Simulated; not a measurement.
MnNi3 under changes of volume

One of the cells (11.596 Å³/atom); the others are scaled copies at fixed shape and fractional positions:

```xyz
4
Lattice="3.5930 0.0000 0.0000 0.0000 3.5930 0.0000 0.0000 0.0000 3.5930" Properties=species:S:1:pos:R:3 pbc="T T T"
Ni    1.7965    1.7965    0.0000
Ni    1.7965    0.0000    1.7965
Ni    0.0000    1.7965    1.7965
Mn    0.0000    0.0000    0.0000
```

* Program: an electronic-structure code
* Functional: PBE
* Potentials or basis: all-electron LAPW, scalar-relativistic
* Cutoff: 296 eV (chosen from the basis error)
* Basis error allowed: 0.001 eV/atom
* k mesh: 7 × 7 × 7
* Occupations: fermi-dirac, width 0.05 eV
* Spin: collinear spin, ferromagnetic start
* Starting moments: [1.0, 1.0, 1.0, 4.0] μB

```tsv
volume (Å³/atom)	energy over the lowest point (meV/atom)	pressure (GPa)	moment (μB per cell)
10.900	9.69	7.4	4.67
11.132	1.96	3.1	4.75
11.364	0.00	-0.7	4.82
11.596	3.25	-4.0	4.89
11.828	?	?	?
12.060	23.23	-9.6	5.00
12.292	38.96	-12.0	5.05
```

Task: What does the run at 11.828 Å³/atom give?

Result: Energy over the lowest point 11.16 meV/atom; pressure -7.0 GPa; moment 4.94 μB per cell.

Worked out: A Birch-Murnaghan fit of order 3 (a polynomial in V^(-2/3)) to the other rows has its minimum at 11.33 Å³/atom with B0 = V·E''(V) = 178 GPa and B' = 4.5. It gives 11.16 meV/atom at 11.828 Å³/atom, against the run's 11.16, and -dE/dV = -6.9 GPa, against -7.0. A parabola through the other rows of the moment, of slope 0.245 μB per Å³/atom there, gives 4.95 μB, against the run's 4.94.

Energies are extrapolated to zero smearing.

Timing: 7 timed runs behind this (PBE single point; inputs of 4 atoms) took 11 to 12 s of wall time each (median 11 s), on 4 threads of Arm Neoverse V2. Launch command: `dft run input.yaml --threads 4 --pin off --max-ram 12288MiB --backend cpu --events-out ev --progress --plain --runs-dir out`. The hosts were shared, so the times are rough. The program was a development build.
